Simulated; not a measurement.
**NaAs− (quartet): relaxing a cheap start**

Where does this start of NaAs− (quartet) end when it is relaxed?

Computed with an electronic-structure code, Gaussian basis. Level: UKS PBE0/def2-TZVPD.

### Step 1. The starting structure

2 atoms, charge -1, spin multiplicity 4.

Atoms are counted from 1 here; the program's logs count them from 0.

Bond lengths: As1–Na2 2.595 Å.

The start is set by covalent radii. Sticks and bond lists go by distance. No spin-orbit coupling is included. 

### Step 2. Relaxation

Contents of in.yaml:

```yaml
crystal:
  periodic: [false, false, false]
  atoms:
    - {symbol: As, position_ang: [0.000000, 0.000000, 0.000000]}
    - {symbol: Na, position_ang: [0.000000, 0.000000, 2.594700]}
basis:
  gaussian: {orbitals: def2-TZVPD}
total_charge: -1
magnetization: {spin_polarized: true, initial_magnetization: 3}
hamiltonian: {xc: pbe0}
relax: {f_tol: 0.004, max_steps: 80}
```

Launch:

```
$ dft run in.yaml --threads 1 --pin off --events-out ev --progress --plain --max-ram 2176MiB
```

Output:

```text
Functional definition: PBE0
  name "PBE0"
  cite "Adamo & Barone, J. Chem. Phys. 110, 6158 (1999) doi:10.1063/1.478522"
  cite "Perdew, Burke & Ernzerhof, Phys. Rev. Lett. 77, 3865 (1996) doi:10.1103/PhysRevLett.77.3865"
  parent pbe
  parameter a = 0.25
  parameter kappa = 0.804
  parameter beta = 0.06672455060314922
  exchange = (1 - a)*pbe_x(kappa = kappa, mu = beta*pi^2/3) + a*exact_x
  correlation = pbe_c(beta = beta)
718 factors; integrals over basis functions are off by at most 3.1e-4 eV
mean field evaluation 1: about -65242.3849 eV, gradient 2.2e1 eV
mean field evaluation 2: about -65241.7411 eV, gradient 3.2e1 eV
mean field evaluation 4: about -65246.8837 eV, gradient 1.0e0 eV
mean field evaluation 8: about -65246.9332 eV, gradient 4.1e-2 eV
mean field evaluation 16: about -65246.9333 eV, gradient 9.9e-5 eV
mean field evaluation 32: about -65246.9333 eV, gradient 2.3e-3 eV
mean field evaluation 64: about -65246.0956 eV, gradient 2.0e-3 eV
mean field evaluation 96: about -65246.9333 eV, gradient 1.9e-5 eV
mean field -65246.93327290 eV, -2397.7805718194 hartree, gradient 1.9e-5 eV, S^2 3.755475; 8 other end points of the search recorded, 0 dependent functions left out
the calculation of the forces begins
reference -65246.93331786 eV, -2397.7805734715 hartree; 24, 21 occupied and 65, 68 virtual orbitals, 718 factors
relax step   1: F+E_penalty+E_count = -65246.93327290 eV  Δ(F+E_penalty+E_count) = +0.000e0 eV  max|allowed force component| = 1.052e0 eV/Å  Δτ_max = 0.0000 Å  (181 SCF iters, accepted)
these checks for a lower state are left out or cut short: starts, cluster_reference, orbital_swaps, neighbouring_geometries, increment
718 factors; integrals over basis functions are off by at most 3.3e-4 eV
mean field -65247.04074124 eV, -2397.7845212078 hartree, gradient 1.5e-5 eV, S^2 3.756145; 0 other end points of the search recorded, 0 dependent functions left out
the calculation of the forces begins
reference -65247.04078875 eV, -2397.7845229539 hartree; 24, 21 occupied and 65, 68 virtual orbitals, 718 factors
relax step   2: F+E_penalty+E_count = -65247.04074124 eV  Δ(F+E_penalty+E_count) = -1.075e-1 eV  max|allowed force component| = 3.961e-1 eV/Å  Δτ_max = 0.0770 Å  (37 SCF iters, accepted)
these checks for a lower state are left out or cut short: starts, cluster_reference, orbital_swaps, neighbouring_geometries, increment
718 factors; integrals over basis functions are off by at most 3.4e-4 eV
mean field -65247.06459287 eV, -2397.7853977391 hartree, gradient 8.8e-6 eV, S^2 3.756668; 0 other end points of the search recorded, 0 dependent functions left out
the calculation of the forces begins
reference -65247.06464181 eV, -2397.7853995376 hartree; 24, 21 occupied and 65, 68 virtual orbitals, 718 factors
relax step   3: F+E_penalty+E_count = -65247.06459287 eV  Δ(F+E_penalty+E_count) = -2.385e-2 eV  max|allowed force component| = 1.305e-1 eV/Å  Δτ_max = 0.0465 Å  (39 SCF iters, accepted)
these checks for a lower state are left out or cut short: starts, cluster_reference, orbital_swaps, neighbouring_geometries, increment
718 factors; integrals over basis functions are off by at most 3.4e-4 eV
mean field evaluation 128: about -65247.0681 eV, gradient 9.6e-6 eV
mean field -65247.06809251 eV, -2397.7855263486 hartree, gradient 9.6e-6 eV, S^2 3.757153; 0 other end points of the search recorded, 0 dependent functions left out
the calculation of the forces begins
reference -65247.06814247 eV, -2397.7855281845 hartree; 24, 21 occupied and 65, 68 virtual orbitals, 718 factors
relax step   4: F+E_penalty+E_count = -65247.06809251 eV  Δ(F+E_penalty+E_count) = -3.500e-3 eV  max|allowed force component| = 2.713e-2 eV/Å  Δτ_max = 0.0361 Å  (41 SCF iters, accepted)
these checks for a lower state are left out or cut short: starts, cluster_reference, orbital_swaps, neighbouring_geometries, increment
718 factors; integrals over basis functions are off by at most 3.4e-4 eV
mean field -65247.06828033 eV, -2397.7855332509 hartree, gradient 1.4e-5 eV, S^2 3.757053; 0 other end points of the search recorded, 0 dependent functions left out
the calculation of the forces begins
reference -65247.06833010 eV, -2397.7855350799 hartree; 24, 21 occupied and 65, 68 virtual orbitals, 718 factors
relax step   5: F+E_penalty+E_count = -65247.06828033 eV  Δ(F+E_penalty+E_count) = -1.878e-4 eV  max|allowed force component| = 3.262e-4 eV/Å  Δτ_max = 0.0069 Å  (32 SCF iters, accepted)
718 factors; integrals over basis functions are off by at most 3.4e-4 eV
mean field evaluation 160: about -65246.1304 eV, gradient 3.0e-1 eV
mean field evaluation 192: about -65246.1321 eV, gradient 1.2e-2 eV
mean field evaluation 224: about -65246.9669 eV, gradient 1.3e0 eV
mean field -65247.06828033 eV, -2397.7855332509 hartree, gradient 1.4e-5 eV, S^2 3.757053; 9 other end points of the search recorded, 0 dependent functions left out
the calculation of the forces begins
reference -65247.06833010 eV, -2397.7855350799 hartree; 24, 21 occupied and 65, 68 virtual orbitals, 718 factors
Total energy: -65247.06833010 eV, -2397.7855350799 hartree
Atom 0 at     0.000000    -0.000000    -0.152558 Å, force     0.000000    -0.000000    -0.000326 eV/Å
Atom 1 at    -0.000000     0.000000     2.747258 Å, force    -0.000000    -0.000000     0.000326 eV/Å
Dipole moment:    -0.000000     0.000000    -1.428501 e Å
```

Run time: 46 s. Hardware: 1 thread of AMD EPYC 7R13, shared host; peak memory 0.25 GiB.

The steps of the relaxation:

```
step  energy from step 1 (eV)  largest force component (eV/Å)
   1                   0.0000                          1.0524
   2                  -0.1075                          0.3961
   3                  -0.1313                          0.1305
   4                  -0.1348                          0.0271
   5                  -0.1350                          0.0003
```

The bond:

```
   bond  before (Å)  after (Å)  change (Å)
As1–Na2       2.595      2.900      +0.305
```

Mulliken charges at the end point, from the report:

```
atom  value (e)
 As1      -0.51
 Na2      -0.49
```

At the end: Bond lengths: As1–Na2 2.900 Å.

### Step 3. Results

```
                  quantity           value
                     steps               5
             energy gained        0.135 eV
shift from the start (rms)         0.153 Å
              total energy  -65247.0683 eV
                      ⟨S²⟩           3.757
```

What this shows: The bonds of the start are those of the end. As1–Na2 went from 2.595 to 2.900 Å. 
